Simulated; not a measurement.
**AlBGeH (doublet): correlated methods under varied settings at a displaced geometry (v1)**

What do other methods and options give for AlBGeH (doublet) at this geometry, and how long do they take?

Program: an electronic-structure code, Gaussian basis. Level of theory: the settings change from run to run. These are calculated values, not measurements.

18 further runs of the same task are left out: 7 that didn't finish, 11 set aside as unsound or not needed.

## Step 1: What is computed

The geometry is a PBE0/def2-TZVP stationary point (not a proven minimum) with its atoms shifted at random (size 0.040 Å). No spin-orbit coupling is included. The filled d shell of Ge may be among the frozen orbitals whatever the setting's name suggests; the logs give the count.

4 atoms, charge 0, spin multiplicity 2.

Atoms are counted from 1 here; the program's logs count them from 0.

Bond lengths: Al1–Ge2 2.517 Å, Al1–B3 2.084 Å, Al1–H4 1.571 Å, Ge2–B3 1.917 Å. Angles: Ge2–Al1–B3 48.1°, Ge2–Al1–H4 153.9°, B3–Al1–H4 157.9°, Al1–Ge2–B3 54.1°, Al1–B3–Ge2 77.8°.

## Step 2: NEVPT4(SD)(3,6)/STO-3G

in.yaml reads:

```yaml
crystal:
  periodic: [false, false, false]
  atoms:
    - {symbol: Al, position_ang: [-0.003526, -0.145183, 1.762725]}
    - {symbol: Ge, position_ang: [-0.004359, -0.143826, -0.754101]}
    - {symbol: B, position_ang: [0.043605, 1.406590, 0.371764]}
    - {symbol: H, position_ang: [-0.059172, -0.835240, 3.172564]}
basis:
  gaussian: {orbitals: STO-3G}
magnetization: {spin_polarized: false, initial_magnetization: 1}
correlation: {method: fic_nevpt4_sd, electrons: outside_noble_gas, active_space: {window: {electrons: 3, orbitals: 6}, states: [{multiplicity: 2, weights: [1, 0.5, 1]}], root: 2}}
accuracy: high
scf: {lower_state_search: full}
```

Started as:

```bash
> dft run in.yaml --threads 1 --pin off --events-out ev --progress --plain --max-ram 2393MiB
```

The program printed:

```text
Functional definition: HF
  name "HF"
  cite "Fock, Z. Phys. 61, 126 (1930) doi:10.1007/BF01340294"
  parent pbe
  exchange = exact_x
  correlation = 0
534 factors; integrals over basis functions are off by at most 4.8e-9 eV
mean field evaluation 1: about -63005.7541 eV, gradient 1.7e1 eV
mean field evaluation 2: about -63005.7745 eV, gradient 1.7e1 eV
mean field evaluation 4: about -63007.4207 eV, gradient 4.4e0 eV
mean field evaluation 8: about -63007.5881 eV, gradient 3.1e-1 eV
mean field evaluation 16: about -63007.6040 eV, gradient 2.6e-7 eV
mean field evaluation 32: about -63007.4243 eV, gradient 1.6e0 eV
mean field evaluation 64: about -62929.6760 eV, gradient 1.7e2 eV
mean field evaluation 96: about -63007.5152 eV, gradient 1.6e0 eV
mean field evaluation 128: about -63007.5881 eV, gradient 2.8e-1 eV
mean field evaluation 160: about -63007.6065 eV, gradient 4.1e-3 eV
mean field evaluation 192: about -63007.6040 eV, gradient 2.2e-2 eV
mean field evaluation 224: about -62940.3685 eV, gradient 8.4e1 eV
mean field -63007.60396788 eV, -2315.4867377318 hartree, gradient 2.9e-8 eV, S^2 0.750000; 12 other end points of the search recorded, 0 dependent functions left out
reference -63007.60396788 eV, -2315.4867377318 hartree; 26, 25 occupied and 7, 8 virtual orbitals, 534 factors
state -63008.67949117 eV, -2315.5262624836 hartree
state -63008.34138951 eV, -2315.5138374766 hartree
state -63006.39500328 eV, -2315.4423091022 hartree
state -63008.67949117 eV, -2315.5262624836 hartree; corrected -63012.11624246 eV, -2315.6525607640 hartree
state -63008.34138951 eV, -2315.5138374766 hartree; corrected -63011.44180795 eV, -2315.6277757528 hartree
state -63006.39500328 eV, -2315.4423091022 hartree; corrected -63009.46938894 eV, -2315.5552906911 hartree
Total energy: -63009.46938894 eV, -2315.5552906911 hartree
```

Run time: 5.5 s. Hardware: 1 thread of Arm Neoverse V1, shared host.

From the report: 90 determinants; active occupations (of the averaged states) 1.40, 1.09, 0.44, 0.06, 0.01, 0.01.

## Step 3: BCCD(T)/cc-pVDZ

in.yaml reads:

```yaml
crystal:
  periodic: [false, false, false]
  atoms:
    - {symbol: Al, position_ang: [-0.003526, -0.145183, 1.762725]}
    - {symbol: Ge, position_ang: [-0.004359, -0.143826, -0.754101]}
    - {symbol: B, position_ang: [0.043605, 1.406590, 0.371764]}
    - {symbol: H, position_ang: [-0.059172, -0.835240, 3.172564]}
basis:
  gaussian: {orbitals: cc-pVDZ}
magnetization: {spin_polarized: true, initial_magnetization: 1}
hamiltonian: {xc: {name: B3LYP}}
correlation: {method: bccd_t, electrons: outside_noble_gas, diis_vectors: 1}
output: {forces: true}
```

Same command.

The program printed:

```text
Functional definition: B3LYP
  name "B3LYP"
  cite "Stephens, Devlin, Chabalowski & Frisch, J. Phys. Chem. 98, 11623 (1994) doi:10.1021/j100096a001"
  cite "Becke, Phys. Rev. A 38, 3098 (1988) doi:10.1103/PhysRevA.38.3098"
  cite "Lee, Yang & Parr, Phys. Rev. B 37, 785 (1988) doi:10.1103/PhysRevB.37.785"
  cite "Vosko, Wilk & Nusair, Can. J. Phys. 58, 1200 (1980) doi:10.1139/p80-159"
  parameter a0 = 0.2
  parameter ax = 0.72
  parameter ac = 0.81
  exchange = (1 - a0 - ax)*slater_x + ax*b88_x + a0*exact_x
  correlation = (1 - ac)*vwn_rpa_c + ac*lyp_c
686 factors; integrals over basis functions are off by at most 7.0e-4 eV
mean field evaluation 1: about -63801.1594 eV, gradient 2.4e1 eV
mean field evaluation 2: about -63801.2054 eV, gradient 2.4e1 eV
mean field evaluation 4: about -63804.2563 eV, gradient 1.1e1 eV
mean field evaluation 8: about -63805.3228 eV, gradient 5.1e-1 eV
mean field evaluation 16: about -63805.3306 eV, gradient 4.8e-3 eV
mean field evaluation 32: about -63804.8990 eV, gradient 2.7e0 eV
mean field -63805.33063409 eV, -2344.8026519964 hartree, gradient 5.8e-6 eV, S^2 0.761223; 8 other end points of the search recorded, 0 dependent functions left out
20 core orbitals not correlated: weight in the atoms' cores, before any rotation towards them, 0.999 or more for the frozen orbitals, at most 0.000 for the correlated occupied ones
reference -63739.19408961 eV, -2342.3721788157 hartree; 6, 5 occupied and 38, 39 virtual orbitals, 686 factors
second order -6.47897801 eV of doubles, -0.27793559 eV of singles
cycle   1  -6.62819225 eV  change    1.2e-1 eV  update   1.1e-1
cycle   2  -6.91091417 eV  change   -2.8e-1 eV  update   4.6e-2
cycle   3  -6.96455556 eV  change   -5.4e-2 eV  update   2.1e-2
cycle   4  -6.99062765 eV  change   -2.6e-2 eV  update   1.0e-2
cycle   5  -7.00240879 eV  change   -1.2e-2 eV  update   6.4e-3
cycle   6  -7.00725693 eV  change   -4.8e-3 eV  update   4.3e-3
cycle   7  -7.00822830 eV  change   -9.7e-4 eV  update   3.1e-3
cycle   8  -7.01029885 eV  change   -2.1e-3 eV  update   2.3e-3
cycle   9  -7.01042682 eV  change   -1.3e-4 eV  update   1.8e-3
cycle  10  -7.01126855 eV  change   -8.4e-4 eV  update   1.4e-3
cycle  11  -7.01108391 eV  change    1.8e-4 eV  update   1.1e-3
cycle  12  -7.01145052 eV  change   -3.7e-4 eV  update   9.1e-4
cycle  13  -7.01128942 eV  change    1.6e-4 eV  update   7.6e-4
cycle  14  -7.01156845 eV  change   -2.8e-4 eV  update   6.1e-4
cycle  15  -7.01143083 eV  change    1.4e-4 eV  update   5.1e-4
cycle  16  -7.01155204 eV  change   -1.2e-4 eV  update   4.3e-4
cycle  17  -7.01145293 eV  change    9.9e-5 eV  update   3.7e-4
cycle  18  -7.01157632 eV  change   -1.2e-4 eV  update   3.0e-4
cycle  19  -7.01149618 eV  change    8.0e-5 eV  update   2.5e-4
cycle  20  -7.01154999 eV  change   -5.4e-5 eV  update   2.1e-4
cycle  21  -7.01150055 eV  change    4.9e-5 eV  update   1.8e-4
cycle  22  -7.01155844 eV  change   -5.8e-5 eV  update   1.5e-4
cycle  23  -7.01151380 eV  change    4.5e-5 eV  update   1.3e-4
cycle  24  -7.01154113 eV  change   -2.7e-5 eV  update   1.1e-4
cycle  25  -7.01151717 eV  change    2.4e-5 eV  update   9.3e-5
cycle  26  -7.01154446 eV  change   -2.7e-5 eV  update   7.8e-5
cycle  27  -7.01152009 eV  change    2.4e-5 eV  update   6.5e-5
cycle  28  -7.01153497 eV  change   -1.5e-5 eV  update   5.5e-5
cycle  29  -7.01152344 eV  change    1.2e-5 eV  update   4.7e-5
cycle  30  -7.01153593 eV  change   -1.2e-5 eV  update   4.0e-5
cycle  31  -7.01152305 eV  change    1.3e-5 eV  update   3.3e-5
cycle  32  -7.01153136 eV  change   -8.3e-6 eV  update   2.8e-5
cycle  33  -7.01152558 eV  change    5.8e-6 eV  update   2.4e-5
cycle  34  -7.01153138 eV  change   -5.8e-6 eV  update   2.1e-5
cycle  35  -7.01152470 eV  change    6.7e-6 eV  update   1.7e-5
cycle  36  -7.01152929 eV  change   -4.6e-6 eV  update   1.5e-5
cycle  37  -7.01152615 eV  change    3.1e-6 eV  update   1.2e-5
cycle  38  -7.01152890 eV  change   -2.7e-6 eV  update   1.1e-5
cycle  39  -7.01152564 eV  change    3.3e-6 eV  update   9.0e-6
cycle  40  -7.01152810 eV  change   -2.5e-6 eV  update   7.5e-6
cycle  41  -7.01152647 eV  change    1.6e-6 eV  update   6.4e-6
cycle  42  -7.01152761 eV  change   -1.1e-6 eV  update   5.5e-6
cycle  43  -7.01152607 eV  change    1.5e-6 eV  update   4.7e-6
cycle  44  -7.01152746 eV  change   -1.4e-6 eV  update   3.9e-6
cycle  45  -7.01152651 eV  change    9.6e-7 eV  update   3.3e-6
cycle  46  -7.01152714 eV  change   -6.3e-7 eV  update   2.8e-6
cycle  47  -7.01152650 eV  change    6.4e-7 eV  update   2.4e-6
cycle  48  -7.01152708 eV  change   -5.8e-7 eV  update   2.0e-6
cycle  49  -7.01152666 eV  change    4.2e-7 eV  update   1.7e-6
cycle  50  -7.01152692 eV  change   -2.6e-7 eV  update   1.5e-6
cycle  51  -7.01152657 eV  change    3.5e-7 eV  update   1.3e-6
cycle  52  -7.01152687 eV  change   -2.9e-7 eV  update   1.1e-6
cycle  53  -7.01152658 eV  change    2.9e-7 eV  update   8.8e-7
cycle  54  -7.01152681 eV  change   -2.3e-7 eV  update   7.6e-7
cycle  55  -7.01152662 eV  change    1.9e-7 eV  update   6.5e-7
cycle  56  -7.01152674 eV  change   -1.2e-7 eV  update   5.5e-7
cycle  57  -7.01152665 eV  change    9.2e-8 eV  update   4.6e-7
cycle  58  -7.01152668 eV  change   -3.2e-8 eV  update   3.9e-7
cycle  59  -7.01152665 eV  change    2.6e-8 eV  update   3.4e-7
cycle  60  -7.01152669 eV  change   -3.3e-8 eV  update   2.9e-7
perturbative correction -0.51138703 eV, -0.0187931267 hartree
the calculation of the forces begins
mean field evaluation 64: about -63805.3065 eV, gradient 9.3e-2 eV
Total energy: -63746.71700333 eV, -2342.6486407956 hartree
Atom 0 at    -0.003526    -0.145183     1.762725 Å, force    -0.015690     0.300189    -0.209726 eV/Å
Atom 1 at    -0.004359    -0.143826    -0.754101 Å, force    -0.010143    -0.515780    -0.618655 eV/Å
Atom 2 at     0.043605     1.406590     0.371764 Å, force     0.015722     0.281896     0.617806 eV/Å
Atom 3 at    -0.059172    -0.835240     3.172564 Å, force     0.010111    -0.066304     0.210576 eV/Å
Dipole moment:    -0.005289    -0.278121     0.241560 e Å
```

Run time: 24 s. Hardware: 1 thread of Arm Neoverse V1, shared host; peak memory 0.29 GiB.

From the report: ⟨S²⟩ of the determinant 0.761 (pure doublet: 0.75); correlation -7.5229 eV; largest double amplitude 0.07.

## Step 4: BCCD(T)/cc-pVDZ

in.yaml: that of step 3 with these lines changed.

```diff
@@ -10,4 +10,4 @@
 magnetization: {spin_polarized: true, initial_magnetization: 1}
-hamiltonian: {xc: {name: B3LYP}}
-correlation: {method: bccd_t, electrons: outside_noble_gas, diis_vectors: 1}
-output: {forces: true}
+hamiltonian: {xc: {name: PBE0}}
+correlation: {method: bccd_t, electrons: outside_noble_gas}
+accuracy: high
```

Launched as before.

The program printed:

```text
Functional definition: PBE0
  name "PBE0"
  cite "Adamo & Barone, J. Chem. Phys. 110, 6158 (1999) doi:10.1063/1.478522"
  cite "Perdew, Burke & Ernzerhof, Phys. Rev. Lett. 77, 3865 (1996) doi:10.1103/PhysRevLett.77.3865"
  parent pbe
  parameter a = 0.25
  parameter kappa = 0.804
  parameter beta = 0.06672455060314922
  exchange = (1 - a)*pbe_x(kappa = kappa, mu = beta*pi^2/3) + a*exact_x
  correlation = pbe_c(beta = beta)
1353 factors; integrals over basis functions are off by at most 4.4e-9 eV
mean field evaluation 1: about -63789.0379 eV, gradient 2.1e1 eV
mean field evaluation 2: about -63789.1237 eV, gradient 2.1e1 eV
mean field evaluation 4: about -63791.7132 eV, gradient 8.3e0 eV
mean field evaluation 8: about -63792.3283 eV, gradient 3.3e-1 eV
mean field evaluation 16: about -63792.3315 eV, gradient 8.0e-3 eV
mean field evaluation 32: about -63792.3315 eV, gradient 1.7e-6 eV
mean field -63792.33150715 eV, -2344.3249428923 hartree, gradient 7.3e-8 eV, S^2 0.768576; 4 other end points of the search recorded, 0 dependent functions left out
20 core orbitals not correlated: weight in the atoms' cores, before any rotation towards them, 0.999 or more for the frozen orbitals, at most 0.000 for the correlated occupied ones
reference -63739.35065218 eV, -2342.3779323842 hartree; 6, 5 occupied and 38, 39 virtual orbitals, 1353 factors
second order -6.39871468 eV of doubles, -0.20646692 eV of singles
cycle   1  -6.53082414 eV  change    6.9e-2 eV  update   1.1e-1
cycle   2  -6.80825415 eV  change   -2.8e-1 eV  update   4.3e-2
cycle   3  -6.88858077 eV  change   -8.0e-2 eV  update   2.1e-2
cycle   4  -6.90771173 eV  change   -1.9e-2 eV  update   9.6e-3
cycle   5  -6.90837622 eV  change   -6.6e-4 eV  update   5.1e-3
cycle   6  -6.90686490 eV  change    1.5e-3 eV  update   3.0e-3
cycle   7  -6.90652635 eV  change    3.4e-4 eV  update   1.8e-3
cycle   8  -6.90708663 eV  change   -5.6e-4 eV  update   1.1e-3
cycle   9  -6.90686700 eV  change    2.2e-4 eV  update   5.7e-4
cycle  10  -6.90672688 eV  change    1.4e-4 eV  update   3.0e-4
cycle  11  -6.90680547 eV  change   -7.9e-5 eV  update   1.8e-4
cycle  12  -6.90673441 eV  change    7.1e-5 eV  update   1.0e-4
cycle  13  -6.90679516 eV  change   -6.1e-5 eV  update   6.1e-5
cycle  14  -6.90681466 eV  change   -1.9e-5 eV  update   3.2e-5
cycle  15  -6.90678830 eV  change    2.6e-5 eV  update   1.8e-5
cycle  16  -6.90678621 eV  change    2.1e-6 eV  update   8.5e-6
cycle  17  -6.90678327 eV  change    2.9e-6 eV  update   3.8e-6
cycle  18  -6.90678304 eV  change    2.3e-7 eV  update   2.2e-6
cycle  19  -6.90678388 eV  change   -8.4e-7 eV  update   1.5e-6
cycle  20  -6.90678375 eV  change    1.3e-7 eV  update   1.2e-6
cycle  21  -6.90678354 eV  change    2.1e-7 eV  update   9.6e-7
cycle  22  -6.90678372 eV  change   -1.8e-7 eV  update   6.9e-7
cycle  23  -6.90678347 eV  change    2.5e-7 eV  update   3.9e-7
cycle  24  -6.90678361 eV  change   -1.4e-7 eV  update   2.2e-7
cycle  25  -6.90678363 eV  change   -1.8e-8 eV  update   1.2e-7
cycle  26  -6.90678363 eV  change   -3.9e-9 eV  update   7.5e-8
cycle  27  -6.90678367 eV  change   -3.5e-8 eV  update   5.0e-8
cycle  28  -6.90678366 eV  change    2.8e-9 eV  update   3.7e-8
cycle  29  -6.90678357 eV  change    9.5e-8 eV  update   1.3e-7
cycle  30  -6.90678356 eV  change    5.7e-9 eV  update   4.4e-8
cycle  31  -6.90678355 eV  change    1.2e-8 eV  update   1.6e-8
cycle  32  -6.90678355 eV  change  -3.7e-10 eV  update   7.3e-9
cycle  33  -6.90678355 eV  change  -5.6e-12 eV  update   3.5e-9
cycle  34  -6.90678355 eV  change  -1.5e-10 eV  update   2.0e-9
cycle  35  -6.90678355 eV  change  -6.0e-11 eV  update   1.2e-9
perturbative correction -0.51129232 eV, -0.0187896462 hartree
Total energy: -63746.76872806 eV, -2342.6505416443 hartree
```

Run time: 22 s. Hardware: 1 thread of Arm Neoverse V1, shared host; peak memory 0.32 GiB.

From the report: ⟨S²⟩ of the determinant 0.769 (pure doublet: 0.75); correlation -7.4181 eV; largest double amplitude 0.07.

## Step 5: CISD/def2-TZVP

in.yaml reads:

```yaml
crystal:
  periodic: [false, false, false]
  atoms:
    - {symbol: Al, position_ang: [-0.003526, -0.145183, 1.762725]}
    - {symbol: Ge, position_ang: [-0.004359, -0.143826, -0.754101]}
    - {symbol: B, position_ang: [0.043605, 1.406590, 0.371764]}
    - {symbol: H, position_ang: [-0.059172, -0.835240, 3.172564]}
basis:
  gaussian: {orbitals: def2-TZVP}
magnetization: {spin_polarized: false, initial_magnetization: 1}
correlation: {active_space: {ras: {orbitals: [5, 1, 96], electrons: 11, max_holes: 2, max_particles: 2}, fixed_orbitals: true}}
```

The command is unchanged.

The program printed:

```text
Functional definition: HF
  name "HF"
  cite "Fock, Z. Phys. 61, 126 (1930) doi:10.1007/BF01340294"
  parent pbe
  exchange = exact_x
  correlation = 0
798 factors; integrals over basis functions are off by at most 9.8e-4 eV
mean field evaluation 1: about -63739.6369 eV, gradient 1.4e1 eV
mean field evaluation 2: about -63739.6430 eV, gradient 1.4e1 eV
mean field evaluation 4: about -63740.6101 eV, gradient 3.7e0 eV
mean field evaluation 8: about -63740.7125 eV, gradient 3.3e-1 eV
mean field evaluation 16: about -63740.7265 eV, gradient 3.5e-6 eV
mean field evaluation 32: about -63740.4151 eV, gradient 1.2e-2 eV
mean field -63740.72650132 eV, -2342.4284939073 hartree, gradient 3.5e-6 eV, S^2 0.750000; 7 other end points of the search recorded, 0 dependent functions left out
reference -63740.72650132 eV, -2342.4284939073 hartree; 26, 25 occupied and 96, 97 virtual orbitals, 798 factors
state -63747.60768628 eV, -2342.6813727903 hartree
Total energy: -63747.60768628 eV, -2342.6813727903 hartree
```

Run time: 90 s. Hardware: 1 thread of Arm Neoverse V1, shared host; peak memory 1.1 GiB.

From the report: 601,542 determinants.

## Step 6: All runs side by side

```
                                                level         correlated  functions  energy (eV)   time
NEVPT4(SD)(3,6)/STO-3G (excited root 2 of an average)  outside noble gas         33  -63009.4694  5.5 s
                  BCCD(T)/cc-pVDZ (on B3LYP orbitals)  outside noble gas         64  -63746.7170   24 s
                   BCCD(T)/cc-pVDZ (on PBE0 orbitals)  outside noble gas         64  -63746.7687   22 s
                                       CISD/def2-TZVP  outside noble gas        122  -63747.6077   90 s
```

## Step 7: Summary of results

| quantity | value |
| --- | --- |
| runs | 4 |
| quickest | NEVPT4(SD)(3,6)/STO-3G (excited root 2 of an average), 5.5 s |
| slowest | CISD/def2-TZVP, 90 s |

Total energies in different bases, with other cores or another treatment of relativity can't be set against each other. CISD/def2-TZVP took 16 times as long as NEVPT4(SD)(3,6)/STO-3G (excited root 2 of an average); the jobs differ in more than the method.
